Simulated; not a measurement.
# SiC5: one candidate of a structure search, part 3 of 4

The task: take a trial cell of SiC5 to zero force and stress.

DFT PBE, scalar-relativistic, plane waves, PAW. The steps go on from the part before.

## (5) Coarse relaxation, continued

The end of the coarse run is made exact in the group found at a tolerance of 0.06 Å and reduced to its primitive cell.

input.yaml

```yaml
crystal:
  lattice:
    - [0.0, 3.0619613775, 3.0619613775]
    - [3.0619613775, 0.0, 3.0619613775]
    - [3.0619613775, 3.0619613775, 0.0]
  atoms:
    - { symbol: Si, position: [0.5, 0.5, 0.5] }
    - { symbol: C, position: [0.0905381358, 0.0905381358, 0.7283855926] }
    - { symbol: C, position: [0.0905381358, 0.7283855926, 0.0905381358] }
    - { symbol: C, position: [0.0905381358, 0.0905381358, 0.0905381358] }
    - { symbol: C, position: [0.7283855926, 0.0905381358, 0.0905381358] }
    - { symbol: C, position: [0.75, 0.75, 0.75], spin: -0.17 }
basis:
  ecutwfc: 420
kpoints:
  mp_grid: { grid: [6, 6, 6] }
hamiltonian:
  xc: pbe
scf:
  occupations: { method: gaussian, width: 0.1 }
  lower_state_search: "off"
output:
  forces: true
  stress: true
  eigenvalues: true
  populations: true
magnetization:
  spin_polarized: true
relax:
  adjacent_minimum: "off"
  f_tol: 0.04
  max_steps: 70
  cell: { stress_tol: 0.4 }
```

Started as:

```
dft run input.yaml --threads 1 --pin off --max-ram 2560MiB --backend cpu --events-out ev --progress --plain --runs-dir out
```

The log of the run:

```text
Warning: RAYON_NUM_THREADS=1 ignored (pool sized by the plan → 1); use --threads N
Engine: dft, x86_64-unknown-linux-gnu
Pseudopotentials: kind: paw
Pseudopotential: Si, paw, valence charge 4, recommended cutoff 420 eV (normal), Si.paw
Pseudopotential: C, paw, valence charge 4, recommended cutoff 420 eV (normal), C.paw
Functional definition: PBE
  parameter kappa = 0.804
  parameter beta = 0.06672455060314922
  exchange = pbe_x(kappa = kappa, mu = beta*pi^2/3)
  correlation = pbe_c(beta = beta)
Crystal: 6 atoms, lattice volume = 57.415 Å³
Basis set: ecut = 420 eV, 1139 PW (Γ), exchange–correlation on 60×60×60 points (8 copies of the dense FFT grid, shifted against one another)
Bands: 19, of which v1, the nominal top of the filled ones, is band 12 counted from 1 (11 counted from 0)
Symmetry: 24 space group operations
Space group: F-43m (ITA 216), of the structure as read, at distance tolerance 3.9e-5 Å
Magnetic group: BNS 216.74 (UNI 1576), of the structure as read, at distance tolerance 3.9e-5 Å
k-points: 16 of 216 (time reversal used)
Non-local potential: Si, projectors of the file, l = 0: 2, l = 1: 2, l = 2: 2
Non-local potential: C, projectors of the file, l = 0: 2, l = 1: 2, l = 2: 1
PAW form: soft (Blöchl's): semilocal exchange-correlation on the pseudo side does not see the compensation charge
PAW one-centre angular grid: Si, 110 points (default); XC on 64 Gauss nodes
PAW one-centre angular grid: C, 110 points (default); XC on 64 Gauss nodes
Initial density: superposition of atomic densities (chi_scale 0.1, normalization cell, long waves kept (reshape's long-wave potential 0.01 eV rms))
Starting moments: Σ|m| = 0.17 μB on 1 of 6 sites
Initial wavefunctions: pseudopotential atomic-orbital guess
Functional: x = pbe(κ = 0.804, μ = 0.2195149727645171), c = pbe(β = 0.06672455060314922)
SCF iter   1: F=—  HF=-1873.229622 eV  |F-HF|=—  |Δ(HF+E_count)|=         —  Δρ=5.37e-2 (↑5.08e-2 ↓5.37e-2)  dr2=1.23e1  dr2_m=4.73e-3  M=-0.024 μB ∫|m|=0.082 μB  β_m=0.30  ethr=3.10e-3  ⟨swp⟩=6.2  Hψ=3047  notcnv=0
preconditioner: auto → none  [insulator: Δε(μ)=0.134 eV  Ē_g=10.594 eV  σ=0.100 eV  W_gap=0.59  n_scr=14 (ndim 8)  ℏωp=24.0 eV  f_vac=0.000  D(μ)=0.57/eV (n_scr^D=0)  ε∞_Penn≈6.1]
SCF iter   2: F=—  HF=-1872.336134 eV  |F-HF|=—  |Δ(HF+E_count)|=   8.93e-1  Δρ=6.21e-2 (↑5.95e-2 ↓6.21e-2)  dr2=1.54e1  dr2_m=1.42e-3  M=-0.154 μB ∫|m|=0.166 μB  β_m=1.00  ethr=3.10e-3  ⟨swp⟩=3.0  Hψ=1588  notcnv=0  defer=43
preconditioner: auto → Kerker (q_TF=auto, 2.359 Å⁻¹)  [metal: Δε(μ)=0.003 eV  Ē_g=9.793 eV  σ=0.100 eV  W_gap=0.01  n_scr=14 (ndim 8)  ℏωp=24.0 eV  f_vac=0.000  D(μ)=5.34/eV (n_scr^D=58)]
spin=Collinear: Kerker preconditioning applied to the charge; magnetization (m = ρ↑ − ρ↓) channel mixes plain (no charge-response kernel on spin).
SCF iter   3: F=—  HF=-1871.184021 eV  |F-HF|=—  |Δ(HF+E_count)|=    1.15e0  Δρ=1.84e-2 (↑1.73e-2 ↓1.84e-2)  dr2=1.19e0  dr2_m=9.76e-4  M=-0.052 μB ∫|m|=0.088 μB  β_m=0.30  ethr=3.10e-3  ⟨swp⟩=2.2  Hψ=1260  notcnv=0  defer=48
SCF iter   4: F=—  HF=-1871.082859 eV  |F-HF|=—  |Δ(HF+E_count)|=   1.01e-1  Δρ=1.27e-2 (↑1.27e-2 ↓1.24e-2)  dr2=6.63e-1  dr2_m=5.64e-5  M=-0.078 μB ∫|m|=0.106 μB  β_m=1.00  ethr=3.10e-3  ⟨swp⟩=2.5  Hψ=1053  notcnv=0  defer=49
SCF iter   5: F=—  HF=-1871.034858 eV  |F-HF|=—  |Δ(HF+E_count)|=   4.80e-2  Δρ=6.45e-3 (↑5.20e-3 ↓6.45e-3)  dr2=1.36e-1  dr2_m=3.13e-4  M=-0.043 μB ∫|m|=0.078 μB  β_m=0.30  ethr=2.76e-3  ⟨swp⟩=2.0  Hψ=851  notcnv=0  defer=47
SCF iter   6: F=—  HF=-1871.020854 eV  |F-HF|=—  |Δ(HF+E_count)|=   1.40e-2  Δρ=2.00e-3 (↑1.26e-3 ↓2.00e-3)  dr2=8.40e-3  dr2_m=8.85e-5  M=-0.052 μB ∫|m|=0.079 μB  β_m=1.00  ethr=5.68e-4  ⟨swp⟩=1.0  Hψ=634  notcnv=0  defer=50
SCF iter   7: F=—  HF=-1871.019923 eV  |F-HF|=—  |Δ(HF+E_count)|=   9.31e-4  Δρ=3.67e-4 (↑3.67e-4 ↓2.54e-4)  dr2=9.38e-5  dr2_m=3.04e-5  M=-0.047 μB ∫|m|=0.069 μB  β_m=0.30  ethr=3.50e-5  ⟨swp⟩=1.3  Hψ=635  notcnv=0  defer=50
SCF iter   8: F=—  HF=-1871.019962 eV  |F-HF|=—  |Δ(HF+E_count)|=   3.91e-5  Δρ=4.80e-4 (↑4.80e-4 ↓1.67e-4)  dr2=2.97e-4  dr2_m=2.69e-5  M=-0.046 μB ∫|m|=0.066 μB  β_m=0.30  ethr=3.91e-7  ⟨swp⟩=2.2  Hψ=818  notcnv=0  defer=50
Mixer restart at iter 8: flushing history
spin-set hold released at iteration 8 (site moments contracting): the magnetisation degrees of freedom join the quasi-Newton model from the next iteration; the mixer history was flushed
SCF iter   9: F=—  HF=-1871.019952 eV  |F-HF|=—  |Δ(HF+E_count)|=   9.83e-6  Δρ=2.66e-4 (↑2.47e-4 ↓2.66e-4)  dr2=1.56e-5  dr2_m=2.79e-5  M=-0.044 μB ∫|m|=0.063 μB  β_m=0.36  ethr=3.91e-7  ⟨swp⟩=1.6  Hψ=678  notcnv=0  defer=50
SCF iter  10: F=—  HF=-1871.019971 eV  |F-HF|=—  |Δ(HF+E_count)|=   1.86e-5  Δρ=2.36e-4 (↑2.36e-4 ↓2.31e-4)  dr2=8.88e-6  dr2_m=2.55e-5  M=-0.042 μB ∫|m|=0.060 μB  β_m=0.13  ethr=6.48e-8  ⟨swp⟩=1.4  Hψ=613  notcnv=0  defer=50
SCF iter  11: F=—  HF=-1871.019994 eV  |F-HF|=—  |Δ(HF+E_count)|=   2.30e-5  Δρ=2.25e-4 (↑2.00e-4 ↓2.25e-4)  dr2=3.92e-6  dr2_m=2.23e-5  M=-0.039 μB ∫|m|=0.055 μB  β_m=0.18  ethr=3.70e-8  ⟨swp⟩=2.4  Hψ=819  notcnv=0  defer=50
SCF iter  12: F=—  HF=-1871.020047 eV  |F-HF|=—  |Δ(HF+E_count)|=   5.36e-5  Δρ=1.68e-4 (↑1.58e-4 ↓1.68e-4)  dr2=3.52e-7  dr2_m=1.39e-5  M=-0.031 μB ∫|m|=0.043 μB  β_m=0.21  ethr=1.63e-8  ⟨swp⟩=2.2  Hψ=981  notcnv=0  defer=50
SCF iter  13: F=—  HF=-1871.020096 eV  |F-HF|=—  |Δ(HF+E_count)|=   4.88e-5  Δρ=1.09e-4 (↑1.09e-4 ↓1.00e-4)  dr2=1.21e-7  dr2_m=5.74e-6  M=-0.021 μB ∫|m|=0.028 μB  β_m=0.78  ethr=1.47e-9  ⟨swp⟩=3.2  Hψ=1330  notcnv=0  defer=50
SCF iter  14: F=—  HF=-1871.020131 eV  |F-HF|=—  |Δ(HF+E_count)|=   3.53e-5  Δρ=2.10e-5 (↑2.10e-5 ↓1.99e-5)  dr2=4.01e-7  dr2_m=1.17e-7  M=-0.003 μB ∫|m|=0.003 μB  β_m=0.89  ethr=4.17e-10  ⟨swp⟩=11.5  Hψ=3895  notcnv=0
iter 15 did not close the SCF: its close was put off for a magnetic moment that had not settled (scf_convergence_deferred on its scf_iter line)
SCF iter  15: F=-1871.020132 eV  HF=-1871.020132 eV  |F-HF|=1.87e-9  |Δ(HF+E_count)|=   4.93e-7  Δρ=7.98e-6 (↑7.98e-6 ↓7.72e-6)  dr2=4.54e-8  dr2_m=2.60e-8  M=-0.001 μB ∫|m|=0.001 μB  β_m=0.94  ethr=4.17e-10  ⟨swp⟩=3.8  Hψ=2594  notcnv=0
iter 16 did not close the SCF: its close was put off for a magnetic moment that had not settled (scf_convergence_deferred on its scf_iter line)
SCF iter  16: F=-1871.020132 eV  HF=-1871.020132 eV  |F-HF|=4.69e-9  |Δ(HF+E_count)|=   4.51e-8  Δρ=3.35e-6 (↑3.35e-6 ↓3.35e-6)  dr2=9.40e-10  dr2_m=5.69e-9  M=-0.000 μB ∫|m|=0.000 μB  β_m=0.97  ethr=1.89e-10  ⟨swp⟩=2.0  Hψ=1910  notcnv=0
iter 17 did not close the SCF: its close was put off for a magnetic moment that had not settled (scf_convergence_deferred on its scf_iter line)
SCF iter  17: F=-1871.020132 eV  HF=-1871.020132 eV  |F-HF|=2.30e-11  |Δ(HF+E_count)|=   1.19e-8  Δρ=1.64e-6 (↑1.64e-6 ↓1.29e-6)  dr2=1.13e-9  dr2_m=9.43e-10  M=-0.000 μB ∫|m|=0.000 μB  β_m=0.99  ethr=3.92e-12  ⟨swp⟩=1.0  Hψ=1758  notcnv=0
SCF iter  18: F=-1871.020132 eV  HF=-1871.020132 eV  |F-HF|=1.05e-10  |Δ(HF+E_count)|=   2.02e-9  Δρ=3.48e-7 (↑2.42e-7 ↓3.48e-7)  dr2=2.04e-10  dr2_m=1.99e-11  M=-0.000 μB ∫|m|=0.000 μB  ethr=3.92e-12  ⟨swp⟩=1.0  Hψ=1670  notcnv=0
WARN: the starting moments were not kept: the SCF closed with an absolute magnetisation of 2.3e-5 μB, where they sum to 0.17 μB in size (1 site). That is at most 0.1 of that sum. Measured as dr2_m measures the in/out step, that magnetisation stands 8.6e-11 eV from none, at or under the dr2_threshold of 1.0e-7 eV: it is no larger than a step whose dr2_m would equal this threshold. The system may hold no moment; this SCF shows only that its start led to no more than that. To try another start: raise the starting moments (crystal.atoms[].spin, magnetization.per_species, magnetization.initial_magnetization, or on a non-collinear deck that types none of these the spinor_matrix: blocks that start its atoms; where the total moment is fixed, keep their sum and leave initial_magnetization as it is; typed ones take the place of any that the run laid by itself, positive ones on a crystal's lanthanoids without a Hubbard term where scf.initial_density.shell_occupations: [] is typed) or, if the notice of its spin-set hold's release reads "site moments contracting" or "site moments show no strong build", lengthen the hold (scf.mixing.spin_hold: { on: { confirm: 4 } }). Each may lead to a state that holds a moment. A second SCF, from the converged charge density, with the starting moments and any scf.initial_density.shell_occupations laid on it anew, would have followed, and was not run: the deck does not ask for one (magnetization.retry_lost_moments is false, the default). To let it run, set magnetization.retry_lost_moments: true and run the deck again, where that key's refused combinations let it; where memory then withholds it, that run's warning says so.
SCF 1 converged in 18 iterations: F = -1871.020132 eV  dr2 = 2.04e-10
relax step   1: F+E_penalty+E_count = -1871.02013172 eV  Δ(F+E_penalty+E_count) = +0.000e0 eV  max|allowed force component| = 1.871e-2 eV/Å  Δτ_max = 0.0000 Å  P = -1.177 GPa  Ω = 57.415 Å³  (18 SCF iters, dr2 threshold 1.00e-7 eV, accepted)
Crystal: 6 atoms, lattice volume = 56.543 Å³
Basis set: ecut = 420 eV, 1067 PW (Γ), exchange–correlation on 60×60×60 points (8 copies of the dense FFT grid, shifted against one another)
Initial density: handed on by an earlier stage of this run
Starting moments: Σ|m| = 0.17 μB on 1 of 6 sites; this step starts from the density that it was given
Initial wavefunctions: those handed on with the density
iter 1 solved again at ethr=3.91e-6 eV; its pass at ethr=3.10e-3 eV (dr2=9.39e-4 eV) is discarded
SCF iter   1: F=—  HF=-1871.026484 eV  |F-HF|=—  |Δ(HF+E_count)|=         —  Δρ=5.57e-4 (↑5.37e-4 ↓5.57e-4)  dr2=8.49e-4  dr2_m=4.52e-7  M=-0.002 μB ∫|m|=0.002 μB  β_m=0.30  ethr=3.91e-6  ⟨swp⟩=2.4  Hψ=4054  notcnv=0
preconditioner: auto → Kerker (q_TF=auto, 2.365 Å⁻¹)  [metal: Δε(μ)=0.017 eV  Ē_g=9.967 eV  σ=0.100 eV  W_gap=0.10  n_scr=14 (ndim 8)  ℏωp=24.2 eV  f_vac=0.000  D(μ)=3.90/eV (n_scr^D=50)]
spin=Collinear: Kerker preconditioning applied to the charge; magnetization (m = ρ↑ − ρ↓) channel mixes plain (no charge-response kernel on spin).
SCF iter   2: F=—  HF=-1871.026374 eV  |F-HF|=—  |Δ(HF+E_count)|=   1.10e-4  Δρ=3.47e-4 (↑3.40e-4 ↓3.47e-4)  dr2=3.20e-4  dr2_m=2.36e-7  M=-0.002 μB ∫|m|=0.002 μB  β_m=0.48  ethr=3.54e-6  ⟨swp⟩=1.0  Hψ=608  notcnv=0
SCF iter   3: F=—  HF=-1871.026325 eV  |F-HF|=—  |Δ(HF+E_count)|=   4.93e-5  Δρ=1.77e-4 (↑1.74e-4 ↓1.77e-4)  dr2=8.37e-5  dr2_m=3.44e-8  M=-0.001 μB ∫|m|=0.002 μB  β_m=0.46  ethr=1.33e-6  ⟨swp⟩=1.0  Hψ=608  notcnv=0
SCF iter   4: F=—  HF=-1871.026315 eV  |F-HF|=—  |Δ(HF+E_count)|=   9.87e-6  Δρ=4.79e-5 (↑4.75e-5 ↓4.79e-5)  dr2=2.82e-6  dr2_m=7.24e-9  M=-0.001 μB ∫|m|=0.001 μB  β_m=0.73  ethr=3.49e-7  ⟨swp⟩=1.2  Hψ=643  notcnv=0
iter 5 did not close the SCF: its close was put off for a magnetic moment that had not settled (scf_convergence_deferred on its scf_iter line)
SCF iter   5: F=-1871.026315 eV  HF=-1871.026315 eV  |F-HF|=1.47e-8  |Δ(HF+E_count)|=   2.59e-7  Δρ=6.37e-6 (↑6.37e-6 ↓5.62e-6)  dr2=5.38e-8  dr2_m=7.30e-9  M=-0.001 μB ∫|m|=0.001 μB  β_m=0.86  ethr=2.50e-9  ⟨swp⟩=5.8  Hψ=2781  notcnv=0
iter 6 did not close the SCF: its close was put off for a magnetic moment that had not settled (scf_convergence_deferred on its scf_iter line)
SCF iter   6: F=-1871.026315 eV  HF=-1871.026315 eV  |F-HF|=4.40e-9  |Δ(HF+E_count)|=   7.20e-9  Δρ=3.64e-6 (↑3.64e-6 ↓3.64e-6)  dr2=4.91e-9  dr2_m=5.72e-9  M=-0.001 μB ∫|m|=0.001 μB  β_m=0.93  ethr=2.24e-10  ⟨swp⟩=1.1  Hψ=1710  notcnv=0
iter 7 did not close the SCF: its close was put off for a magnetic moment that had not settled (scf_convergence_deferred on its scf_iter line)
SCF iter   7: F=-1871.026315 eV  HF=-1871.026315 eV  |F-HF|=3.32e-9  |Δ(HF+E_count)|=   1.29e-8  Δρ=2.86e-6 (↑2.76e-6 ↓2.86e-6)  dr2=1.19e-10  dr2_m=4.08e-9  M=-0.001 μB ∫|m|=0.001 μB  β_m=0.97  ethr=2.04e-11  ⟨swp⟩=1.0  Hψ=1704  notcnv=0
iter 8 did not close the SCF: its close was put off for a magnetic moment that had not settled (scf_convergence_deferred on its scf_iter line)
SCF iter   8: F=-1871.026315 eV  HF=-1871.026315 eV  |F-HF|=1.96e-9  |Δ(HF+E_count)|=   1.30e-8  Δρ=2.20e-6 (↑2.20e-6 ↓2.15e-6)  dr2=1.26e-10  dr2_m=2.43e-9  M=-0.001 μB ∫|m|=0.001 μB  β_m=0.98  ethr=1.00e-12  ⟨swp⟩=1.0  Hψ=1910  notcnv=0
SCF iter   9: F=-1871.026315 eV  HF=-1871.026315 eV  |F-HF|=1.46e-11  |Δ(HF+E_count)|=   1.90e-8  Δρ=4.12e-7 (↑4.12e-7 ↓3.27e-7)  dr2=3.19e-10  dr2_m=2.68e-11  M=-0.000 μB ∫|m|=0.000 μB  ethr=1.00e-12  ⟨swp⟩=1.0  Hψ=2146  notcnv=0
the starting moments were not kept: the SCF closed with an absolute magnetisation of 7.5e-5 μB, where they sum to 0.17 μB in size (1 site). That is at most 0.1 of that sum. Measured as dr2_m measures the in/out step, that magnetisation stands 1.8e-9 eV from none, at or under the dr2_threshold of 6.0e-7 eV: it is no larger than a step whose dr2_m would equal this threshold.
SCF 2 converged in 9 iterations: F = -1871.026315 eV  dr2 = 3.19e-10
relax step   2: F+E_penalty+E_count = -1871.02631480 eV  Δ(F+E_penalty+E_count) = -6.183e-3 eV  max|allowed force component| = 3.590e-3 eV/Å  Δτ_max = 0.0049 Å  P = -0.080 GPa  Ω = 56.543 Å³  energy of the carried Pulay correction = +2.372e-3 eV  (9 SCF iters, dr2 threshold 6.00e-7 eV, accepted)
Initial wavefunctions: pseudopotential atomic-orbital guess (no wavefunctions were taken with the density)
iter 1 solved again at ethr=1.11e-7 eV; its pass at ethr=3.10e-3 eV (dr2=2.66e-5 eV) is discarded
SCF iter   1: F=—  HF=-1871.024249 eV  |F-HF|=—  |Δ(HF+E_count)|=         —  Δρ=3.42e-5 (↑3.41e-5 ↓3.42e-5)  dr2=4.39e-7  dr2_m=2.86e-11  M=-0.000 μB ∫|m|=0.000 μB  β_m=0.30  ethr=1.11e-7  ⟨swp⟩=3.3  Hψ=4840  notcnv=0
preconditioner: auto → Kerker (q_TF=auto, 2.365 Å⁻¹)  [metal: Δε(μ)=0.025 eV  Ē_g=9.964 eV  σ=0.100 eV  W_gap=0.14  n_scr=14 (ndim 8)  ℏωp=24.2 eV  f_vac=0.000  D(μ)=3.87/eV (n_scr^D=50)]
spin=Collinear: Kerker preconditioning applied to the charge; magnetization (m = ρ↑ − ρ↓) channel mixes plain (no charge-response kernel on spin).
SCF iter   2: F=—  HF=-1871.024247 eV  |F-HF|=—  |Δ(HF+E_count)|=   1.57e-6  Δρ=2.46e-5 (↑2.45e-5 ↓2.46e-5)  dr2=2.02e-7  dr2_m=2.50e-11  M=-0.000 μB ∫|m|=0.000 μB  β_m=0.63  ethr=1.83e-9  ⟨swp⟩=1.7  Hψ=666  notcnv=0
SCF iter   3: F=—  HF=-1871.024248 eV  |F-HF|=—  |Δ(HF+E_count)|=   4.98e-7  Δρ=5.65e-6 (↑5.46e-6 ↓5.65e-6)  dr2=8.44e-8  dr2_m=1.83e-11  M=-0.000 μB ∫|m|=0.000 μB  β_m=0.52  ethr=8.40e-10  ⟨swp⟩=2.1  Hψ=948  notcnv=0
SCF iter   4: F=-1871.024248 eV  HF=-1871.024248 eV  |F-HF|=4.67e-10  |Δ(HF+E_count)|=  6.20e-10  Δρ=1.54e-6 (↑1.54e-6 ↓1.41e-6)  dr2=2.03e-9  dr2_m=1.68e-11  M=-0.000 μB ∫|m|=0.000 μB  ethr=1.60e-11  ⟨swp⟩=3.4  Hψ=2249  notcnv=0
the starting moments were not kept: the SCF closed with an absolute magnetisation of 6.0e-5 μB, where they sum to 0.17 μB in size (1 site). That is at most 0.1 of that sum. Measured as dr2_m measures the in/out step, that magnetisation stands 1.2e-9 eV from none, at or under the dr2_threshold of 3.8e-9 eV: it is no larger than a step whose dr2_m would equal this threshold.
SCF 3 converged in 4 iterations: F = -1871.024248 eV  dr2 = 2.03e-9
relax step   3: F+E_penalty+E_count = -1871.02424778 eV  Δ(F+E_penalty+E_count) = +2.067e-3 eV  max|allowed force component| = 3.264e-3 eV/Å  Δτ_max = 0.0000 Å  P = -0.140 GPa  Ω = 56.543 Å³  stress off target by 1.40e-1 GPa  SCF on the basis re-selected at this cell (its energy is not comparable with the rows above)  (4 SCF iters)
basis re-selected at this cell: Δ(F+E_penalty+E_count) = +2.067e-3 eV, ΔP = -0.060 GPa vs the last step (what re-selecting the basis moved, of the pressure what is left beyond the Pulay correction that the steps carried, after the strain that the cell walked since its last selection, with what the two solves' SCF thresholds leave and, on support functions, any second-order correction that the steps lacked; it is no measure of the basis error at this ecutwfc). This SCF's stress stands 1.40e-1 GPa from its target on what of the cell is left free (relax.cell.stress_tol is 4.00e-1 GPa) and its largest allowed force component is 3.26e-3 eV/Å (relax.f_tol is 4.00e-2 eV/Å): within both
SCF converged after 4 iterations
Magnetization: -0.0001 μB (12.0000 up, 12.0000 down)
Absolute magnetization: 0.0001 μB (∫|ρ↑−ρ↓|, with the PAW one-centre terms)
Spin contamination: 0.0000 ħ² per cell (⟨S²⟩ above its minimum at these occupations)
Per-site moments (μB) at R_I (Å): [(-3.3455100325730876e-6, 1.0776079463061377), (-6.800659684861804e-7, 0.6468868490828021), (-6.800659685222814e-7, 0.6468868490828021), (-6.800659684646063e-7, 0.6468868490828021), (-6.800659684759267e-7, 0.6468868490828021), (-4.231554211822332e-5, 1.0265775416413037)]
Free energy (F): -1871.024248 eV
Harris-Foulkes:  -1871.024248 eV  (|F-HF|=4.67e-10)
Internal energy: -1871.004891 eV  (E = F + TS)
E sigma→0 (E₀):  -1871.014569 eV
Entropy (-TS):   -0.019357 eV (-3.226 meV/atom)
Fermi energy:    8.115223 eV
--- Per-component energies (eV) ---
  E_band       = 34.240678
  E_kinetic    = 451.494958
  E_local      = -504.431272  (includes V_loc(G=0)·N_el)
  E_nonlocal   = 165.529045
  E_hartree    = 141.214446
  E_xc         = -287.985480
  E_vxc        = -334.401019  (∫ρ·V_xc dr)
  E_paw        = -1001.098881  (= ΣΔE_a)
  E_vpaw       = -26.379382  (= ΣTr[D̂ρ^β])
  E_aug_tail   = 0.000029  (compensation charges beyond the density's cutoff)
  E_ewald      = -835.727737
  E_smearing   = -0.019357  (= −TS)
  E_closure    = -0.000000  (closes the sum)
  Σ components = -1871.024248   (vs F -1871.024248, Δ=0.00e0)
--- Forces (eV/Å), atoms counted from 1 ---
  atom   1  Si     0.00000000     0.00000000     0.00000000
  atom   2  C     -0.00326387    -0.00326387     0.00326387
  atom   3  C     -0.00326387     0.00326387    -0.00326387
  atom   4  C      0.00326387     0.00326387     0.00326387
  atom   5  C      0.00326387    -0.00326387    -0.00326387
  atom   6  C     -0.00000000    -0.00000000    -0.00000000
  max |Σ_I F_I| component: 4.81e-16 eV/Å
--- Stress (GPa, compression-positive) ---
       -0.139901       0.000000       0.000000
        0.000000      -0.139901       0.000000
        0.000000       0.000000      -0.139901
  P = ⅓ Tr σ = -0.1399 GPa (-1.399 kbar)
--- Band table (eV; the first three rows and the last of 32) ---
  k-point 0 ↑: bands = ["-12.2879", "-3.2926", "-0.6864", "-0.6864", "-0.6864", "2.2565", "4.2844", "4.2844", "4.2844", "5.6431", "5.6431", "7.2782", "7.8078", "7.8078", "7.8078", "12.3690", "12.3690", "12.3690", "16.5078"]
  k-point 1 ↑: bands = ["-12.2210", "-3.6669", "-0.7654", "-0.7654", "-0.5235", "1.8898", "4.3777", "4.3777", "5.1144", "5.3208", "5.3208", "6.3840", "8.6035", "8.6035", "8.8935", "12.2511", "12.3588", "12.3588", "15.9115"]
  k-point 2 ↑: bands = ["-12.0796", "-4.2565", "-0.9008", "-0.9008", "-0.8012", "2.5981", "3.8327", "3.8327", "4.6564", "6.2248", "6.2248", "7.0757", "8.8901", "9.0449", "9.0449", "12.6270", "12.6270", "13.3457", "15.1935"]
  k-point 15 ↓: bands = ["-11.9215", "-4.0270", "-2.3262", "-2.3077", "0.9702", "1.2145", "3.5841", "4.2798", "6.1961", "7.4566", "7.6724", "7.8828", "8.7409", "9.0240", "9.5903", "11.3041", "12.8739", "13.2297", "14.0364"]
--- Relaxed structure (2 steps of the walk, 2 accepted, 1 SCFs on fresh bases) ---
  F+E_penalty+E_count = -1871.02424778 eV   max|allowed force component| = 3.264e-3 eV/Å   (the final SCF, on the basis selected at the relaxed cell)
  cell:  # Å, volume = 56.5433 Å³
    - [0.0, 3.04637780305336, 3.04637780305336]
    - [3.04637780305336, 3.566760423026912e-33, 3.04637780305336]
    - [3.04637780305336, 3.04637780305336, 2.1400562538161475e-33]
  atoms:
    - { symbol: Si, position: [0.5, 0.5, 0.5] }
    - { symbol: C, position: [0.09100088540688146, 0.09100088540688146, 0.7269973437793557] }
    - { symbol: C, position: [0.09100088540688145, 0.7269973437793557, 0.09100088540688145] }
    - { symbol: C, position: [0.09100088540688146, 0.09100088540688146, 0.09100088540688146] }
    - { symbol: C, position: [0.7269973437793557, 0.09100088540688145, 0.09100088540688145] }
    - { symbol: C, position: [0.75, 0.75, 0.75] }
--- Löwdin populations: 6 sites ---
  site symbol       q [e]    m [muB]
     0     Si      3.1966    -0.0000
     1      C      4.1194    -0.0000
     2      C      4.1194    -0.0000
     3      C      4.1194    -0.0000
     4      C      4.1194    -0.0000
     5      C      4.0718    -0.0000
  spilling = 0.010588 (of n_electrons = 24.000000)
```

It took 18 s on 1 thread of Intel Xeon at 2.70GHz, shared host; peak memory 0.37 GiB.

Relaxation path:

```
step  E - E(step 1) (eV/cell)  largest force component (eV/Å)  pressure (GPa)  volume (Å³)
   1                   0.0000                          0.0187           -1.18        57.42
   2                  -0.0062                          0.0036           -0.08        56.54
   3                  -0.0041                          0.0033           -0.14        56.54
```

Step 1 is the start. Step 3 repeats the geometry before it on a plane-wave basis chosen anew for that cell, so its energy need not be comparable with the rows above.

Lengths and angles in the start's conventional setting:

|  | before | after | change |
| --- | --- | --- | --- |
| a (Å) | 6.124 | 6.093 | -0.5 % |
| b (Å) | 6.124 | 6.093 | -0.5 % |
| c (Å) | 6.124 | 6.093 | -0.5 % |
| volume (Å³/atom) | 9.57 | 9.42 | -1.5 % |
| shortest distance (Å) | 1.568 | 1.568 | 0.0 % |
| space group (0.01 Å) | F-43m | F-43m | same |

The run keeps the 24 symmetry operations of the start, so it could not have lowered the symmetry.

Per atom:

```tsv
atom	Löwdin electrons
Si1	3.20
C2	4.12
C3	4.12
C4	4.12
C5	4.12
C6	4.07
```

The Löwdin counts miss 0.25 of the 24 electrons, which the atomic orbitals do not span, so they are no charges.

(Continued in part 4 of 4.)
